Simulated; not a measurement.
# Sb: energies, forces and stress near the listed structure

How do energy, forces, pressure and gap of Sb change under further strains and shifts, swapped elements, distortions that keep the symmetry? Each case is one self-consistent run.

Method: DFT PBE, scalar-relativistic, plane waves, PAW.

### Step 1. The system as given

It takes space group P2_1/m (No. 11, monoclinic). The conventional cell has a = 3.122 Å, b = 4.348 Å, c = 4.406 Å, α = 90.00°, β = 90.51°, γ = 90.00°. Sb (site symmetry m) has 6 Sb at 3.04 to 3.15 Å as nearest neighbours.

Cell or atoms stand a little off a more symmetric structure (Pm-3m at a tolerance of 0.3 Å), so results at this geometry aren't those of that ideal crystal.

Structure file:

```cif
data_structure
_symmetry_space_group_name_H-M 'P 1'
_symmetry_Int_Tables_number 1
_cell_length_a 3.1224
_cell_length_b 4.3475
_cell_length_c 4.4060
_cell_angle_alpha 90.000
_cell_angle_beta 90.506
_cell_angle_gamma 90.000
_cell_volume 59.81
loop_
_atom_site_label
_atom_site_type_symbol
_atom_site_fract_x
_atom_site_fract_y
_atom_site_fract_z
_atom_site_occupancy
Sb1 Sb 0.98861 0.75000 0.75883 1
Sb2 Sb 0.01139 0.25000 0.24117 1
```

The structure comes from the Materials Project (structure only).

### Step 2. One element swapped, cell strained: Sb → As, first probe

Against the listed cell: As takes all sites of Sb, and lengths are scaled by 0.914 as a first guess of the size; strain xx, yy, zz, yz, xz, xy = +2.4, +2.4, +2.4, +0.0, +0.0, +0.0 %.

File input.yaml:

```yaml
crystal:
  lattice:
    - [2.9201406606, 0.0, 0.0]
    - [0.0, 4.0658967309, 0.0]
    - [-0.0363941843, 0.0, 4.1204520013]
  atoms:
    - { symbol: As, position: [0.988611, 0.75, 0.758834] }
    - { symbol: As, position: [0.011389, 0.25, 0.241166] }
basis:
  ecutwfc: 420
kpoints:
  mp_grid: { grid: [6, 4, 4] }
hamiltonian:
  xc: pbe
scf:
  occupations: { method: gaussian, width: 0.1 }
output:
  forces: true
  stress: true
  eigenvalues: true
```

Run with:

```
$ dft run input.yaml --threads 1 --pin off --max-ram 1331MiB --backend cpu --events-out ev --progress --plain --runs-dir out
```

Log, shortened:

```text
Warning: RAYON_NUM_THREADS=1 ignored (pool sized by the plan → 1); use --threads N
[...]
Pseudopotentials: kind: paw
Pseudopotential: As, paw, valence charge 15, recommended cutoff 420 eV (normal), As.paw
Functional definition: PBE
[...]
Crystal: 2 atoms, lattice volume = 48.922 Å³
Basis set: ecut = 420 eV, 945 PW (Γ), exchange–correlation on 40×60×60 points (8 copies of the dense FFT grid, shifted against one another)
Bands: 19, of which v1, the nominal top of the filled ones, is band 15 counted from 1 (14 counted from 0)
Symmetry: 4 space group operations
Space group: P21/m (ITA 11), of the structure as read, at distance tolerance 3.7e-5 Å
k-points: 42 of 96
[...]
SCF iter   1: F=—  HF=-9711.807667 eV  |F-HF|=—  |Δ(HF+E_count)|=         —  Δρ=9.51e-4  dr2=4.49e-4  ethr=1.77e-3  ⟨swp⟩=5.3  Hψ=3567  notcnv=0
[...]
SCF iter   6: F=-9711.807586 eV  HF=-9711.807586 eV  |F-HF|=2.13e-10  |Δ(HF+E_count)|=   7.58e-9  Δρ=1.20e-6  dr2=5.60e-10  ethr=4.12e-11  ⟨swp⟩=2.8  Hψ=3007  notcnv=0
[...]
SCF converged after 6 iterations
Free energy (F): -9711.807586 eV
[...]
E sigma→0 (E₀):  -9711.805918 eV
Entropy (-TS):   -0.003337 eV (-1.669 meV/atom)
Fermi energy:    8.399698 eV
[...]
--- Forces (eV/Å), atoms counted from 1 ---
  atom   1  As     0.05743904     0.00000000     0.28476374
  atom   2  As    -0.05743904     0.00000000    -0.28476374
[...]
--- Stress (GPa, compression-positive) ---
      -14.515136       0.000000       0.085050
        0.000000      -6.811585       0.000000
        0.085050       0.000000      -7.211430
  P = ⅓ Tr σ = -9.5127 GPa (-95.127 kbar)
--- Band table (eV; the first three rows and the last of 42) ---
  k-point 0: bands = ["-27.4793", "-27.4752", "-27.4542", "-27.4532", "-27.4428", "-27.4424", "-27.4312", "-27.4309", "-27.4250", "-27.4024", "-4.8940", "-0.2167", "5.0312", "5.1627", "11.4733", "11.5958", "11.8110", "12.1723", "14.7174"]
[...]
```

Wall time 2.2 s (1 thread of an x86-64 CPU, shared host); peak memory 0.38 GiB.

### Step 3. One element swapped, cell strained: Sb → As

Edit input.yaml of step 2 so:

```diff
@@ -11,3 +11,3 @@
 kpoints:
-  mp_grid: { grid: [6, 4, 4] }
+  mp_grid: { grid: [14, 10, 10] }
 hamiltonian:
```

Run with:

```
$ dft run input.yaml --threads 1 --pin off --max-ram 1331MiB --backend cpu --events-out ev --progress --plain --runs-dir out
```

Log, shortened:

```text
Warning: RAYON_NUM_THREADS=1 ignored (pool sized by the plan → 1); use --threads N
[...]
[... 3 set-up lines as earlier in the session ...]
[...]
Crystal: 2 atoms, lattice volume = 48.922 Å³
Basis set: ecut = 420 eV, 945 PW (Γ), exchange–correlation on 40×60×60 points (8 copies of the dense FFT grid, shifted against one another)
Bands: 19, of which v1, the nominal top of the filled ones, is band 15 counted from 1 (14 counted from 0)
[... 2 set-up lines as earlier in the session ...]
k-points: 432 of 1400
[...]
SCF iter   1: F=—  HF=-9711.761458 eV  |F-HF|=—  |Δ(HF+E_count)|=         —  Δρ=8.28e-4  dr2=3.61e-4  ethr=1.77e-3  ⟨swp⟩=5.2  Hψ=36779  notcnv=0
[...]
SCF iter   6: F=-9711.761455 eV  HF=-9711.761455 eV  |F-HF|=1.13e-10  |Δ(HF+E_count)|=   5.90e-9  Δρ=1.19e-6  dr2=7.02e-10  ethr=3.21e-11  ⟨swp⟩=2.8  Hψ=32075  notcnv=0
[...]
SCF converged after 6 iterations
Free energy (F): -9711.761455 eV
[...]
E sigma→0 (E₀):  -9711.758958 eV
Entropy (-TS):   -0.004995 eV (-2.497 meV/atom)
Fermi energy:    8.351671 eV
[...]
--- Forces (eV/Å), atoms counted from 1 ---
  atom   1  As     0.06375036     0.00000000     0.22003635
  atom   2  As    -0.06375036     0.00000000    -0.22003635
[...]
--- Stress (GPa, compression-positive) ---
       -9.903548       0.000000       0.123213
        0.000000      -9.101018       0.000000
        0.123213       0.000000      -9.528833
  P = ⅓ Tr σ = -9.5111 GPa (-95.111 kbar)
--- Band table (eV; the first three rows and the last of 432) ---
  k-point 0: bands = ["-27.4816", "-27.4770", "-27.4598", "-27.4518", "-27.4428", "-27.4420", "-27.4317", "-27.4310", "-27.4305", "-27.4088", "-4.8947", "-0.2143", "5.0271", "5.1585", "11.4701", "11.5983", "11.8086", "12.1711", "14.7226"]
[...]
```

It took 23 s on 1 thread of an x86-64 CPU, shared host; peak memory 0.61 GiB.

### Step 4. A distortion that keeps the symmetry

The change: strain xx, yy, zz, yz, xz, xy = -1.0, -2.0, -4.5, +0.0, +0.0, +0.0 %; atoms moved by 0.15 Å root mean square, at most 0.15 Å.

File input.yaml:

```yaml
crystal:
  lattice:
    - [3.0921771486, 0.0, -0.0001248961]
    - [0.0, 4.2586547321, 0.0]
    - [-0.0387145369, 0.0, 4.2073258655]
  atoms:
    - { symbol: Sb, position: [1.0354274485, 0.75, 0.7514869977] }
    - { symbol: Sb, position: [-0.0354274485, 0.25, 0.2485130023] }
basis:
  ecutwfc: 420
kpoints:
  mp_grid: { grid: [14, 10, 10] }
hamiltonian:
  xc: pbe
scf:
  occupations: { method: gaussian, width: 0.1 }
output:
  forces: true
  stress: true
  eigenvalues: true
```

Run with:

```
$ dft run input.yaml --threads 1 --pin off --max-ram 1331MiB --backend cpu --events-out ev --progress --plain --runs-dir out
```

Log, shortened:

```text
Warning: RAYON_NUM_THREADS=1 ignored (pool sized by the plan → 1); use --threads N
[...]
[... 1 set-up line as earlier in the session ...]
Pseudopotential: Sb, paw, valence charge 15, recommended cutoff 420 eV (normal), Sb.paw
[... 1 set-up line as earlier in the session ...]
[...]
Crystal: 2 atoms, lattice volume = 55.404 Å³
Basis set: ecut = 420 eV, 1071 PW (Γ), exchange–correlation on 48×60×60 points (8 copies of the dense FFT grid, shifted against one another)
Bands: 19, of which v1, the nominal top of the filled ones, is band 15 counted from 1 (14 counted from 0)
[... 1 set-up line as earlier in the session ...]
Space group: P21/m (ITA 11), of the structure as read, at distance tolerance 3.8e-5 Å
k-points: 432 of 1400
[...]
SCF iter   1: F=—  HF=-12968.792332 eV  |F-HF|=—  |Δ(HF+E_count)|=         —  Δρ=9.83e-4  dr2=2.52e-4  ethr=1.77e-3  ⟨swp⟩=5.9  Hψ=40983  notcnv=0
[...]
SCF iter   6: F=-12968.791159 eV  HF=-12968.791159 eV  |F-HF|=4.12e-8  |Δ(HF+E_count)|=   1.53e-7  Δρ=1.12e-5  dr2=5.51e-8  ethr=3.33e-10  ⟨swp⟩=6.5  Hψ=39177  notcnv=0
[...]
SCF converged after 6 iterations
Free energy (F): -12968.791159 eV
[...]
E sigma→0 (E₀):  -12968.788835 eV
Entropy (-TS):   -0.004648 eV (-2.324 meV/atom)
Fermi energy:    11.182208 eV
[...]
--- Forces (eV/Å), atoms counted from 1 ---
  atom   1  Sb    -0.03764319     0.00000000    -0.03857389
  atom   2  Sb     0.03764319    -0.00000000     0.03857389
[...]
--- Stress (GPa, compression-positive) ---
        1.786785       0.000000       0.045188
        0.000000       6.865221      -0.000000
        0.045188      -0.000000       7.154067
  P = ⅓ Tr σ = 5.2687 GPa (52.687 kbar)
--- Band table (eV; the first three rows and the last of 432) ---
  k-point 0: bands = ["-18.1812", "-18.1439", "-18.0796", "-18.0333", "-17.9978", "-17.9952", "-17.9447", "-17.9438", "-17.9374", "-17.8445", "-1.8270", "4.1023", "7.2847", "7.4413", "13.1266", "14.0667", "14.9036", "14.9568", "17.3017"]
[...]
```

Wall time 24 s (1 thread of an x86-64 CPU, shared host); peak memory 0.66 GiB.

### Step 5. A distortion of lower symmetry

What differs from the listed cell: strain xx, yy, zz, yz, xz, xy = -1.6, +2.5, -0.7, -3.5, +1.5, -4.0 %; atoms moved by 0.06 Å root mean square, at most 0.06 Å.

File input.yaml:

```yaml
crystal:
  lattice:
    - [3.0719127597, -0.12489608, 0.0459305334]
    - [-0.17390072, 4.4552929712, -0.1505545483]
    - [0.0265243385, -0.1510180548, 4.3728524896]
  atoms:
    - { symbol: Sb, position: [0.9801548822, 0.7423792711, 0.7684242462] }
    - { symbol: Sb, position: [0.0198451178, 0.2576207289, 0.2315757538] }
basis:
  ecutwfc: 420
kpoints:
  mp_grid: { grid: [14, 10, 10] }
hamiltonian:
  xc: pbe
scf:
  occupations: { method: gaussian, width: 0.1 }
output:
  forces: true
  stress: true
  eigenvalues: true
```

Run with:

```
$ dft run input.yaml --threads 1 --pin off --max-ram 1331MiB --backend cpu --events-out ev --progress --plain --runs-dir out
```

Log, shortened:

```text
Warning: RAYON_NUM_THREADS=1 ignored (pool sized by the plan → 1); use --threads N
[...]
[... 3 set-up lines as earlier in the session ...]
[...]
Crystal: 2 atoms, lattice volume = 59.680 Å³
Basis set: ecut = 420 eV, 1169 PW (Γ), exchange–correlation on 48×60×60 points (8 copies of the dense FFT grid, shifted against one another)
Bands: 19, of which v1, the nominal top of the filled ones, is band 15 counted from 1 (14 counted from 0)
Symmetry: 2 space group operations
Space group: P-1 (ITA 2), of the structure as read, at distance tolerance 3.9e-5 Å
k-points: 704 of 1400
[...]
SCF iter   1: F=—  HF=-12968.800109 eV  |F-HF|=—  |Δ(HF+E_count)|=         —  Δρ=9.59e-4  dr2=3.27e-4  ethr=1.77e-3  ⟨swp⟩=5.8  Hψ=66743  notcnv=0
[...]
SCF iter   6: F=-12968.799075 eV  HF=-12968.799075 eV  |F-HF|=5.09e-8  |Δ(HF+E_count)|=   3.49e-7  Δρ=1.12e-5  dr2=5.02e-8  ethr=3.33e-10  ⟨swp⟩=4.2  Hψ=60114  notcnv=0
[...]
SCF converged after 6 iterations
Free energy (F): -12968.799075 eV
[...]
E sigma→0 (E₀):  -12968.795990 eV
Entropy (-TS):   -0.006169 eV (-3.084 meV/atom)
Fermi energy:    9.956350 eV
[...]
--- Forces (eV/Å), atoms counted from 1 ---
  atom   1  Sb     0.07994436    -0.12988791    -0.14863900
  atom   2  Sb    -0.07994436     0.12988791     0.14863900
[...]
--- Stress (GPa, compression-positive) ---
        2.636466       0.950092      -0.127959
        0.950092       0.304171       3.566271
       -0.127959       3.566271       0.936463
  P = ⅓ Tr σ = 1.2924 GPa (12.924 kbar)
--- Band table (eV; the first three rows and the last of 704) ---
  k-point 0: bands = ["-19.2626", "-19.2077", "-19.1584", "-19.1540", "-19.1030", "-19.0754", "-19.0568", "-19.0515", "-19.0481", "-18.9819", "-2.4691", "2.4960", "5.9919", "6.8677", "11.8186", "12.3944", "13.5627", "14.2832", "16.3719"]
[...]
```

It took 52 s on 1 thread of an x86-64 CPU, shared host; peak memory 0.88 GiB.

### Step 6. A distortion that keeps the symmetry

What differs from the listed cell: strain xx, yy, zz, yz, xz, xy = -1.0, -1.8, +0.1, +0.0, -0.8, +0.0 %; atoms moved by 0.06 Å root mean square, at most 0.06 Å.

File input.yaml:

```yaml
crystal:
  lattice:
    - [3.0915838923, 0.0, -0.0236365831]
    - [0.0, 4.268045371, 0.0]
    - [-0.0718832086, 0.0, 4.4102440289]
  atoms:
    - { symbol: Sb, position: [1.0075652461, 0.75, 0.7611956857] }
    - { symbol: Sb, position: [-0.0075652461, 0.25, 0.2388043143] }
basis:
  ecutwfc: 420
kpoints:
  mp_grid: { grid: [14, 10, 10] }
hamiltonian:
  xc: pbe
scf:
  occupations: { method: gaussian, width: 0.1 }
output:
  forces: true
  stress: true
  eigenvalues: true
```

Run with:

```
$ dft run input.yaml --threads 1 --pin off --max-ram 1331MiB --backend cpu --events-out ev --progress --plain --runs-dir out
```

Log, shortened:

```text
Warning: RAYON_NUM_THREADS=1 ignored (pool sized by the plan → 1); use --threads N
[...]
[... 3 set-up lines as earlier in the session ...]
[...]
Crystal: 2 atoms, lattice volume = 58.186 Å³
Basis set: ecut = 420 eV, 1135 PW (Γ), exchange–correlation on 48×60×60 points (8 copies of the dense FFT grid, shifted against one another)
Bands: 19, of which v1, the nominal top of the filled ones, is band 15 counted from 1 (14 counted from 0)
[... 1 set-up line as earlier in the session ...]
Space group: P21/m (ITA 11), of the structure as read, at distance tolerance 3.9e-5 Å
k-points: 432 of 1400
[...]
SCF iter   1: F=—  HF=-12968.863812 eV  |F-HF|=—  |Δ(HF+E_count)|=         —  Δρ=9.89e-4  dr2=3.77e-4  ethr=1.77e-3  ⟨swp⟩=5.9  Hψ=41114  notcnv=0
[...]
SCF iter   6: F=-12968.862679 eV  HF=-12968.862679 eV  |F-HF|=4.72e-8  |Δ(HF+E_count)|=   3.80e-7  Δρ=1.08e-5  dr2=4.36e-8  ethr=3.33e-10  ⟨swp⟩=4.4  Hψ=36683  notcnv=0
[...]
SCF converged after 6 iterations
Free energy (F): -12968.862679 eV
[...]
E sigma→0 (E₀):  -12968.860075 eV
Entropy (-TS):   -0.005208 eV (-2.604 meV/atom)
Fermi energy:    10.356767 eV
[...]
--- Forces (eV/Å), atoms counted from 1 ---
  atom   1  Sb    -0.02100799    -0.00000000    -0.17859526
  atom   2  Sb     0.02100799     0.00000000     0.17859526
[...]
--- Stress (GPa, compression-positive) ---
        1.494936       0.000000       0.179792
        0.000000       2.826394      -0.000000
        0.179792      -0.000000       2.096205
  P = ⅓ Tr σ = 2.1392 GPa (21.392 kbar)
--- Band table (eV; the first three rows and the last of 432) ---
  k-point 0: bands = ["-18.8793", "-18.8649", "-18.7937", "-18.7704", "-18.7256", "-18.7211", "-18.6802", "-18.6782", "-18.6761", "-18.6000", "-2.2338", "3.0570", "6.5644", "6.9154", "12.3830", "13.5420", "13.7148", "13.9722", "17.3510"]
[...]
```

Wall time 32 s (1 thread of an x86-64 CPU, shared host); peak memory 0.64 GiB.

### Step 7. A distortion that keeps the symmetry

What differs from the listed cell: strain xx, yy, zz, yz, xz, xy = +4.4, +6.1, +3.5, +0.0, -2.0, +0.0 %; atoms moved by 0.06 Å root mean square, at most 0.06 Å.

File input.yaml:

```yaml
crystal:
  lattice:
    - [3.2609429767, 0.0, -0.06244804]
    - [0.0, 4.6109775908, 0.0]
    - [-0.1287586986, 0.0, 4.5588524866]
  atoms:
    - { symbol: Sb, position: [0.9962028486, 0.75, 0.7713914821] }
    - { symbol: Sb, position: [0.0037971514, 0.25, 0.2286085179] }
basis:
  ecutwfc: 420
kpoints:
  mp_grid: { grid: [14, 10, 10] }
hamiltonian:
  xc: pbe
scf:
  occupations: { method: gaussian, width: 0.1 }
output:
  forces: true
  stress: true
  eigenvalues: true
```

Run with:

```
$ dft run input.yaml --threads 1 --pin off --max-ram 1331MiB --backend cpu --events-out ev --progress --plain --runs-dir out
```

Log, shortened:

```text
Warning: RAYON_NUM_THREADS=1 ignored (pool sized by the plan → 1); use --threads N
[...]
[... 3 set-up lines as earlier in the session ...]
[...]
Crystal: 2 atoms, lattice volume = 68.510 Å³
Basis set: ecut = 420 eV, 1349 PW (Γ), exchange–correlation on 48×64×64 points (8 copies of the dense FFT grid, shifted against one another)
Bands: 19, of which v1, the nominal top of the filled ones, is band 15 counted from 1 (14 counted from 0)
[... 1 set-up line as earlier in the session ...]
Space group: P21/m (ITA 11), of the structure as read, at distance tolerance 4.1e-5 Å
k-points: 432 of 1400
[...]
SCF iter   1: F=—  HF=-12968.738200 eV  |F-HF|=—  |Δ(HF+E_count)|=         —  Δρ=8.53e-4  dr2=4.03e-4  ethr=1.77e-3  ⟨swp⟩=6.0  Hψ=41235  notcnv=0
[...]
SCF iter   6: F=-12968.736782 eV  HF=-12968.736782 eV  |F-HF|=5.78e-9  |Δ(HF+E_count)|=   1.27e-7  Δρ=5.74e-6  dr2=2.01e-8  ethr=3.33e-10  ⟨swp⟩=7.0  Hψ=42487  notcnv=0
[...]
SCF converged after 6 iterations
Free energy (F): -12968.736782 eV
[...]
E sigma→0 (E₀):  -12968.733758 eV
Entropy (-TS):   -0.006048 eV (-3.024 meV/atom)
Fermi energy:    7.976657 eV
[...]
--- Forces (eV/Å), atoms counted from 1 ---
  atom   1  Sb    -0.00706492    -0.00000000     0.14139052
  atom   2  Sb     0.00706492     0.00000000    -0.14139052
[...]
--- Stress (GPa, compression-positive) ---
       -4.809544       0.000000       0.530807
        0.000000      -5.144029       0.000000
        0.530807       0.000000      -4.212494
  P = ⅓ Tr σ = -4.7220 GPa (-47.220 kbar)
--- Band table (eV; the first three rows and the last of 432) ---
  k-point 0: bands = ["-21.0454", "-21.0348", "-20.9936", "-20.9771", "-20.9589", "-20.9516", "-20.9296", "-20.9294", "-20.9262", "-20.8771", "-3.4631", "0.6363", "4.9242", "5.1619", "10.0990", "10.7927", "11.0320", "11.5247", "13.9752"]
[...]
```

It took 43 s on 1 thread of an x86-64 CPU, shared host; peak memory 0.72 GiB.

### Step 8. All points side by side

| step | case | energy (meV/atom) | pressure (GPa) | largest force (eV/Å) | gap on the mesh (eV) |
| --- | --- | --- | --- | --- | --- |
| 3 | one element swapped, cell strained: Sb → As | n/a | -9.5 | 0.23 | 0.00 |
| 4 | a distortion that keeps the symmetry | +0.0 | 5.3 | 0.05 | 0.00 |
| 5 | a distortion of lower symmetry | -3.6 | 1.3 | 0.21 | 0.00 |
| 6 | a distortion that keeps the symmetry | -35.6 | 2.1 | 0.18 | 0.00 |
| 7 | a distortion that keeps the symmetry | +27.5 | -4.7 | 0.14 | 0.00 |

Energies are counted from step 4, with the smearing taken to zero. Other atoms or functionals have another zero of energy (n/a). A gap of 0.00 means none on the mesh at this level.

In words: Among the distorted cells of the listed formula and level the largest force, 0.21 eV/Å, comes in step 5, shared by 2 atoms. The pressure is 5.3 GPa in the smallest cell and -4.7 GPa in the largest; between them shape and moved atoms count too. The distorted cells of the listed formula and level show no gap on the mesh. The runs treat Sb without spin-orbit coupling.
